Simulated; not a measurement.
**BeBr− (singlet): one geometry, many settings at distance Br1–Be2 = 2.165 Å**

Aim: run BeBr− (singlet) at one geometry under a spread of methods and options, and see what each costs and gives.

Program: an electronic-structure code, Gaussian basis. Level of theory: the settings change from run to run. These are calculated values, not measurements.

34 further runs of the same task are left out: 10 for a known fault of the program, 17 that didn't finish, 7 set aside as unsound or not needed.

### Step 1. What is computed

The geometry derives from a PBE0/def2-TZVPD stationary point (not a proven minimum). One bond is set to the value named and the two fragments are kept rigid. No spin-orbit coupling is included. The filled d shell of Br may be among the frozen orbitals whatever the setting's name suggests; the logs give the count.

2 atoms, charge -1, spin multiplicity 1.

Atoms are counted from 1 here; the program's logs count them from 0.

Bond lengths: Br1–Be2 2.165 Å.

Coordinates:

```
atom   x (Å)   y (Å)   z (Å)
 Br1  0.0000  0.0000  0.0000
 Be2  0.0000  0.0000  2.1646
```

### Step 2. HF/def2-mTZVP

Contents of in.yaml:

```yaml
crystal:
  periodic: [false, false, false]
  atoms:
    - {symbol: Br, position_ang: [0.000000, 0.000000, 0.000000]}
    - {symbol: Be, position_ang: [0.000000, 0.000000, 2.164600]}
basis:
  gaussian: {orbitals: def2-mTZVP}
total_charge: -1
magnetization: {spin_polarized: true, initial_magnetization: 0}
hamiltonian: {xc: hf}
scf: {lower_state_search: full}
output: {orbitals: {seedname: orbitals}}
```

The run is started by

```bash
> dft run in.yaml --threads 1 --pin off --events-out ev --progress --plain --max-ram 2393MiB
```

Log:

```text
Functional definition: HF
  name "HF"
  cite "Fock, Z. Phys. 61, 126 (1930) doi:10.1007/BF01340294"
  parent pbe
  exchange = exact_x
  correlation = 0
465 factors; integrals over basis functions are off by at most 2.9e-4 eV
mean field evaluation 1: about -70397.5778 eV, gradient 9.8e0 eV
mean field evaluation 2: about -70397.5808 eV, gradient 9.8e0 eV
mean field evaluation 4: about -70398.0860 eV, gradient 7.4e-1 eV
mean field evaluation 8: about -70398.0996 eV, gradient 1.3e-2 eV
mean field evaluation 16: about -70398.1261 eV, gradient 9.9e-4 eV
mean field evaluation 32: about -70398.0926 eV, gradient 5.2e-1 eV
mean field evaluation 64: about -70398.1217 eV, gradient 5.5e-2 eV
mean field -70398.12605155 eV, -2587.0834148310 hartree, gradient 2.5e-5 eV, S^2 0.235435; 3 other end points of the search recorded, 0 dependent functions left out
reference -70398.12605155 eV, -2587.0834148310 hartree; 20, 20 occupied and 27, 27 virtual orbitals, 465 factors
Total energy: -70398.12605155 eV, -2587.0834148310 hartree
```

Run time: 4.2 s. Hardware: 1 thread of Intel Xeon at 2.50GHz, shared host.

From the report: ⟨S²⟩ of the determinant 0.235 (pure singlet: 0.00).

### Step 3. CASSCF(4,7)/6-31G

Contents of in.yaml:

```yaml
crystal:
  periodic: [false, false, false]
  atoms:
    - {symbol: Br, position_ang: [0.000000, 0.000000, 0.000000]}
    - {symbol: Be, position_ang: [0.000000, 0.000000, 2.164600]}
basis:
  gaussian: {orbitals: 6-31G}
total_charge: -1
correlation: {active_space: {window: {electrons: 4, orbitals: 7}}}
output: {forces: true}
```

The command is unchanged.

Log:

```text
Functional definition: HF
  name "HF"
  cite "Fock, Z. Phys. 61, 126 (1930) doi:10.1007/BF01340294"
  parent pbe
  exchange = exact_x
  correlation = 0
384 factors; integrals over basis functions are off by at most 6.0e-4 eV
mean field evaluation 1: about -70387.2641 eV, gradient 1.2e1 eV
mean field evaluation 2: about -70387.3824 eV, gradient 1.2e1 eV
mean field evaluation 4: about -70387.7155 eV, gradient 7.1e-1 eV
mean field evaluation 8: about -70387.7219 eV, gradient 5.7e-3 eV
mean field -70387.72185806 eV, -2586.7010677724 hartree, gradient 2.3e-6 eV, S^2 0.000000; 0 other end points of the search recorded, 0 dependent functions left out
reference -70387.72185806 eV, -2586.7010677724 hartree; 20, 20 occupied and 18, 18 virtual orbitals, 384 factors
state -70388.83583788 eV, -2586.7420057757 hartree
the calculation of the forces begins
Total energy: -70388.83583788 eV, -2586.7420057757 hartree
Atom 0 at     0.000000     0.000000     0.000000 Å, force     0.000000     0.000000    -1.238907 eV/Å
Atom 1 at     0.000000     0.000000     2.164600 Å, force    -0.000000    -0.000000     1.238907 eV/Å
Dipole moment:     0.000000     0.000000    -1.132538 e Å
```

It took 9 s on 1 thread of Intel Xeon at 2.50GHz, shared host.

From the report: 441 determinants; active occupations 1.99, 1.82, 0.08, 0.08, 0.01, 0.01, 0.00.

### Step 4. NEVPT2(4,4)/STO-3G

Contents of in.yaml:

```yaml
crystal:
  periodic: [false, false, false]
  atoms:
    - {symbol: Br, position_ang: [0.000000, 0.000000, 0.000000]}
    - {symbol: Be, position_ang: [0.000000, 0.000000, 2.164600]}
basis:
  gaussian: {orbitals: STO-3G}
total_charge: -1
correlation: {method: sc_nevpt2, electrons: valence, active_space: {window: {electrons: 4, orbitals: 4}}}
accuracy: high
output: {forces: true}
```

The command is unchanged.

Log (excerpt; [...] marks lines left out):

```text
Functional definition: HF
  name "HF"
  cite "Fock, Z. Phys. 61, 126 (1930) doi:10.1007/BF01340294"
  parent pbe
[...]
294 factors; integrals over basis functions are off by at most 5.8e-9 eV
[...]
mean field -69633.59418307 eV, -2558.9873868824 hartree, gradient 2.0e-8 eV, S^2 0.000000; 0 other end points of the search recorded, 0 dependent functions left out; unrestricted orbitals would lower it
reference -69633.59418307 eV, -2558.9873868824 hartree; 20, 20 occupied and 3, 3 virtual orbitals, 294 factors
state -69634.50306355 eV, -2559.0207876241 hartree
state -69634.50306355 eV, -2559.0207876241 hartree; corrected -69634.74804382 eV, -2559.0297904830 hartree
[...]
Total energy: -69634.74804382 eV, -2559.0297904830 hartree
Atom 0 at     0.000000     0.000000     0.000000 Å, force     0.000000    -0.000000     0.397903 eV/Å
Atom 1 at     0.000000     0.000000     2.164600 Å, force    -0.000000     0.000000    -0.397903 eV/Å
Dipole moment:     0.000000     0.000000    -1.384994 e Å
```

Wall time 2.3 s (1 thread of Intel Xeon at 2.50GHz, shared host).

From the report: 10 determinants; active occupations 2.00, 1.83, 0.08, 0.08.

### Step 5. MRCISD+Q(relaxed)(4,4)/STO-3G

Contents of in.yaml:

```yaml
crystal:
  periodic: [false, false, false]
  atoms:
    - {symbol: Br, position_ang: [0.000000, 0.000000, 0.000000]}
    - {symbol: Be, position_ang: [0.000000, 0.000000, 2.164600]}
basis:
  gaussian: {orbitals: STO-3G}
total_charge: -1
correlation: {method: fic_mrcisd_q_relaxed, electrons: all, active_space: {window: {electrons: 4, orbitals: 4}}}
```

The command is unchanged.

Log (excerpt; [...] marks lines left out):

```text
Functional definition: HF
  name "HF"
  cite "Fock, Z. Phys. 61, 126 (1930) doi:10.1007/BF01340294"
  parent pbe
[...]
233 factors; integrals over basis functions are off by at most 6.0e-4 eV
[...]
a density is far from that of the atoms, so the factors are made again for it
240 factors; integrals over basis functions are off by at most 2.7e-5 eV
[...]
mean field -69633.59416005 eV, -2558.9873860365 hartree, gradient 1.3e-6 eV, S^2 0.000000; 1 other end points of the search recorded, 0 dependent functions left out; unrestricted orbitals would lower it
reference -69633.59416005 eV, -2558.9873860365 hartree; 20, 20 occupied and 3, 3 virtual orbitals, 240 factors
state -69634.50303867 eV, -2559.0207867097 hartree
contracted CI cycle   1: correlation 0.00000000 eV, 0.0000000000 hartree, residual 3.38e0 eV
contracted CI cycle   2: correlation -0.28298762 eV, -0.0103996034 hartree, residual 9.40e-1 eV
contracted CI cycle   3: correlation -0.31716951 eV, -0.0116557645 hartree, residual 3.87e-1 eV
contracted CI cycle   4: correlation -0.32124978 eV, -0.0118057115 hartree, residual 1.54e-1 eV
contracted CI cycle   5: correlation -0.32206406 eV, -0.0118356360 hartree, residual 7.00e-2 eV
contracted CI cycle   6: correlation -0.32222965 eV, -0.0118417212 hartree, residual 2.92e-2 eV
contracted CI cycle   7: correlation -0.32225012 eV, -0.0118424734 hartree, residual 7.81e-3 eV
contracted CI cycle   8: correlation -0.32225163 eV, -0.0118425291 hartree, residual 2.07e-3 eV
state -69634.50303867 eV, -2559.0207867097 hartree; corrected -69634.82912998 eV, -2559.0327703442 hartree
Total energy: -69634.82912998 eV, -2559.0327703442 hartree
```

It took 2.6 s on 1 thread of Intel Xeon at 2.50GHz, shared host.

From the report: 10 determinants; active occupations 2.00, 1.83, 0.08, 0.08.

### Step 6. MP2 on RHF/aug-cc-pVDZ

Contents of in.yaml:

```yaml
crystal:
  periodic: [false, false, false]
  atoms:
    - {symbol: Br, position_ang: [0.000000, 0.000000, 0.000000]}
    - {symbol: Be, position_ang: [0.000000, 0.000000, 2.164600]}
basis:
  gaussian: {orbitals: aug-cc-pVDZ}
total_charge: -1
magnetization: {spin_polarized: false}
correlation: {method: mp2, electrons: outside_noble_gas}
scf: {lower_state_search: light}
```

The command is unchanged.

Log:

```text
Functional definition: HF
  name "HF"
  cite "Fock, Z. Phys. 61, 126 (1930) doi:10.1007/BF01340294"
  parent pbe
  exchange = exact_x
  correlation = 0
603 factors; integrals over basis functions are off by at most 8.6e-4 eV
mean field evaluation 1: about -70396.8019 eV, gradient 1.2e1 eV
mean field evaluation 2: about -70397.0054 eV, gradient 1.2e1 eV
mean field evaluation 4: about -70397.6137 eV, gradient 1.1e0 eV
mean field evaluation 8: about -70397.6301 eV, gradient 1.3e-2 eV
mean field -70397.63005353 eV, -2587.0651872398 hartree, gradient 7.0e-6 eV, S^2 0.000000; 0 other end points of the search recorded, 0 dependent functions left out; unrestricted orbitals would lower it
mean field evaluation 16: about -70397.5365 eV, gradient 5.4e0 eV
15 core orbitals not correlated: weight in the atoms' cores, before any rotation towards them, 1.000 or more for the frozen orbitals, at most 0.000 for the correlated occupied ones
reference -70397.63005353 eV, -2587.0651872398 hartree; 5, 5 occupied and 39, 39 virtual orbitals, 603 factors
second order -4.53934835 eV of doubles, -0.00000000 eV of singles
Total energy: -70402.16940188 eV, -2587.2320052146 hartree
```

Wall time 3.2 s (1 thread of Intel Xeon at 2.50GHz, shared host).

### Step 7. MP2 on RHF/aug-cc-pVDZ

Changes to in.yaml since step 6:

```diff
@@ -10,2 +10 @@
 correlation: {method: mp2, electrons: outside_noble_gas}
-scf: {lower_state_search: light}
```

Same command.

Log:

```text
Functional definition: HF
  name "HF"
  cite "Fock, Z. Phys. 61, 126 (1930) doi:10.1007/BF01340294"
  parent pbe
  exchange = exact_x
  correlation = 0
603 factors; integrals over basis functions are off by at most 8.6e-4 eV
mean field evaluation 1: about -70396.8019 eV, gradient 1.2e1 eV
mean field evaluation 2: about -70397.0054 eV, gradient 1.2e1 eV
mean field evaluation 4: about -70397.6137 eV, gradient 1.1e0 eV
mean field evaluation 8: about -70397.6301 eV, gradient 1.3e-2 eV
mean field -70397.63005353 eV, -2587.0651872398 hartree, gradient 7.0e-6 eV, S^2 0.000000; 0 other end points of the search recorded, 0 dependent functions left out; unrestricted orbitals would lower it
mean field evaluation 16: about -70397.5365 eV, gradient 5.4e0 eV
15 core orbitals not correlated: weight in the atoms' cores, before any rotation towards them, 1.000 or more for the frozen orbitals, at most 0.000 for the correlated occupied ones
reference -70397.63005353 eV, -2587.0651872398 hartree; 5, 5 occupied and 39, 39 virtual orbitals, 603 factors
second order -4.53934835 eV of doubles, -0.00000000 eV of singles
Total energy: -70402.16940188 eV, -2587.2320052146 hartree
```

It took 3.2 s on 1 thread of Intel Xeon at 2.50GHz, shared host.

### Step 8. CCSDTQ on RHF/STO-3G

Contents of in.yaml:

```yaml
crystal:
  periodic: [false, false, false]
  atoms:
    - {symbol: Br, position_ang: [0.000000, 0.000000, 0.000000]}
    - {symbol: Be, position_ang: [0.000000, 0.000000, 2.164600]}
basis:
  gaussian: {orbitals: STO-3G}
total_charge: -1
magnetization: {spin_polarized: false}
correlation: {method: ccsdtq, electrons: outside_noble_gas, diis_vectors: 1}
scf: {lower_state_search: full}
output: {forces: true}
```

The command is unchanged.

Log (excerpt; [...] marks lines left out):

```text
Functional definition: HF
  name "HF"
  cite "Fock, Z. Phys. 61, 126 (1930) doi:10.1007/BF01340294"
  parent pbe
[...]
278 factors; integrals over basis functions are off by at most 1.1e-7 eV
[...]
mean field -69633.59418293 eV, -2558.9873868772 hartree, gradient 3.7e-6 eV, S^2 0.000000; 0 other end points of the search recorded, 0 dependent functions left out; unrestricted orbitals would lower it
15 core orbitals not correlated: weight in the atoms' cores, before any rotation towards them, 1.000 or more for the frozen orbitals, at most 0.000 for the correlated occupied ones
reference -69633.59418293 eV, -2558.9873868772 hartree; 5, 5 occupied and 3, 3 virtual orbitals, 278 factors
second order -0.65976308 eV of doubles, -0.00000000 eV of singles
cycle   1  -0.90710282 eV  change   -2.5e-1 eV  update   8.1e-2
[...]
cycle  25  -1.23611670 eV  change   -4.2e-7 eV  update   2.7e-7
[...]
Total energy: -69634.83029963 eV, -2559.0328133281 hartree
Atom 0 at     0.000000     0.000000     0.000000 Å, force     0.000000     0.000000     0.345832 eV/Å
Atom 1 at     0.000000     0.000000     2.164600 Å, force    -0.000000    -0.000000    -0.345831 eV/Å
Dipole moment:     0.000000     0.000000    -1.399722 e Å
```

It took 6 s on 1 thread of Intel Xeon at 2.50GHz, shared host.

From the report: correlation -1.2361 eV; T1 0.012; largest double amplitude 0.19.

### Step 9. MP2 on UHF/def2-mTZVP

Contents of in.yaml:

```yaml
crystal:
  periodic: [false, false, false]
  atoms:
    - {symbol: Br, position_ang: [0.000000, 0.000000, 0.000000]}
    - {symbol: Be, position_ang: [0.000000, 0.000000, 2.164600]}
basis:
  gaussian: {orbitals: def2-mTZVP}
total_charge: -1
magnetization: {spin_polarized: true, initial_magnetization: 0}
correlation: {method: mp2, electrons: outside_noble_gas}
```

Same command.

Log (excerpt; [...] marks lines left out):

```text
Functional definition: HF
  name "HF"
  cite "Fock, Z. Phys. 61, 126 (1930) doi:10.1007/BF01340294"
  parent pbe
[...]
465 factors; integrals over basis functions are off by at most 2.9e-4 eV
[...]
mean field -70398.12605155 eV, -2587.0834148310 hartree, gradient 2.7e-6 eV, S^2 0.235432; 4 other end points of the search recorded, 0 dependent functions left out
15 core orbitals not correlated: weight in the atoms' cores, before any rotation towards them, 1.000 or more for the frozen orbitals, at most 0.000 for the correlated occupied ones
reference -70398.12605155 eV, -2587.0834148310 hartree; 5, 5 occupied and 27, 27 virtual orbitals, 465 factors
second order -4.25301596 eV of doubles, -0.00000000 eV of singles
Total energy: -70402.37906751 eV, -2587.2397102847 hartree
```

It took 4.8 s on 1 thread of Intel Xeon at 2.50GHz, shared host.

From the report: ⟨S²⟩ of the determinant 0.235 (pure singlet: 0.00).

### Step 10. MP2 on RHF/pcseg-2

Contents of in.yaml:

```yaml
crystal:
  periodic: [false, false, false]
  atoms:
    - {symbol: Br, position_ang: [0.000000, 0.000000, 0.000000]}
    - {symbol: Be, position_ang: [0.000000, 0.000000, 2.164600]}
basis:
  gaussian: {orbitals: pcseg-2}
total_charge: -1
magnetization: {spin_polarized: false}
correlation: {method: mp2, electrons: outside_noble_gas}
output: {forces: true}
```

Launched as before.

Log (excerpt; [...] marks lines left out):

```text
Functional definition: HF
  name "HF"
  cite "Fock, Z. Phys. 61, 126 (1930) doi:10.1007/BF01340294"
  parent pbe
[...]
437 factors; integrals over basis functions are off by at most 8.5e-4 eV
[...]
mean field -70398.74892936 eV, -2587.1063051681 hartree, gradient 2.9e-6 eV, S^2 0.000000; 0 other end points of the search recorded, 0 dependent functions left out; unrestricted orbitals would lower it
[...]
15 core orbitals not correlated: weight in the atoms' cores, before any rotation towards them, 1.000 or more for the frozen orbitals, at most 0.000 for the correlated occupied ones
reference -70398.74892936 eV, -2587.1063051681 hartree; 5, 5 occupied and 38, 38 virtual orbitals, 437 factors
second order -5.45158263 eV of doubles, -0.00000000 eV of singles
[...]
Total energy: -70404.20051199 eV, -2587.3066471345 hartree
Atom 0 at     0.000000     0.000000     0.000000 Å, force     0.000000    -0.000000     0.028094 eV/Å
Atom 1 at     0.000000     0.000000     2.164600 Å, force    -0.000000     0.000000    -0.028094 eV/Å
Dipole moment:    -0.000000    -0.000000    -1.613095 e Å
```

Run time: 3.2 s. Hardware: 1 thread of Intel Xeon at 2.50GHz, shared host.

### Step 11. All runs side by side

```csv
level,correlated,functions,energy (eV),time
HF/def2-mTZVP,,47,-70398.1261,4.2 s
"CASSCF(4,7)/6-31G",,38,-70388.8358,9 s
"NEVPT2(4,4)/STO-3G",valence,23,-69634.7480,2.3 s
"MRCISD+Q(relaxed)(4,4)/STO-3G",all,23,-69634.8291,2.6 s
MP2 on RHF/aug-cc-pVDZ,outside noble gas,59,-70402.1694,3.2 s
MP2 on RHF/aug-cc-pVDZ,outside noble gas,59,-70402.1694,3.2 s
CCSDTQ on RHF/STO-3G,outside noble gas,23,-69634.8303,6 s
MP2 on UHF/def2-mTZVP,outside noble gas,47,-70402.3791,4.8 s
MP2 on RHF/pcseg-2,outside noble gas,58,-70404.2005,3.2 s
```

### Step 12. Results

| quantity | value |
| --- | --- |
| runs | 9 |
| quickest | NEVPT2(4,4)/STO-3G, 2.3 s |
| slowest | CASSCF(4,7)/6-31G, 9 s |

**Reading.** Total energies in different bases, with other cores or another treatment of relativity can't be set against each other. CASSCF(4,7)/6-31G took 4 times as long as NEVPT2(4,4)/STO-3G; the jobs differ in more than the method.
